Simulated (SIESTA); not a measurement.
**InPt under changes of volume**

One of the cells (19.150 Å³/atom); the others are scaled copies at fixed shape and fractional positions:

```
Pt In
1.0
     1.59292    0.91967    4.35730
    -1.59292    0.91967    4.35730
     0.00000   -1.83935    4.35730
Pt In
1 1
Direct
  0.00000 0.00000 0.00000
  0.50000 0.50000 0.50000
```

The cell comes from a database or a generator and needn't be the stable form of this composition.

```yaml
Program: SIESTA 5.4.2
Functional: PBE
Potentials_or_basis: PseudoDojo 0.4 standard (PBE files)
Basis: DZP (energy shift 0.003 Ry; two zetas on semicore shells)
Grid_cutoff: 800 Ry
Energy_shift: 0.003 Ry
k_mesh: 10 × 10 × 10
Occupations: fermi-dirac, width 0.05 eV
Spin: no spin polarisation
```

| volume (Å³/atom) | energy over the lowest point (meV/atom) | pressure (GPa) |
| --- | --- | --- |
| 17.648 | ? | ? |
| 18.023 | 13.15 | 6.6 |
| 18.399 | 1.88 | 3.2 |
| 19.150 | 0.00 | -2.1 |
| 19.525 | 7.53 | -4.2 |
| 19.901 | 19.81 | -6.1 |

What does the run at 17.648 Å³/atom give?

Energy over the lowest point 32.59 meV/atom; pressure 10.2 GPa.

Worked out: A Birch-Murnaghan fit of order 3 (a polynomial in V^(-2/3)) to the other rows has its minimum at 18.82 Å³/atom with B0 = V·E''(V) = 131 GPa and B' = 6.1 at fixed shape and positions, which overstates the stiffness. It gives 32.63 meV/atom at 17.648 Å³/atom, against the run's 32.59, and -dE/dV = 10.3 GPa, against 10.2.

Energies are extrapolated to zero smearing.

Caveats: short orbitals over semicore shells can move pressures by several GPa; the basis of atomic orbitals isn't converged, which shifts pressures, moduli and gaps.

Time and hardware: 6 timed runs behind this (PBE single point; inputs of 2 atoms) needed 3.8 to 5.1 min of wall time each (median 4.1 min), on one thread of Intel Xeon 6975P-C (Granite Rapids). Launch command of the longest: `siesta < InPt.fdf > InPt.out 2>&1`. The hosts were shared with other jobs, which can slow a run.
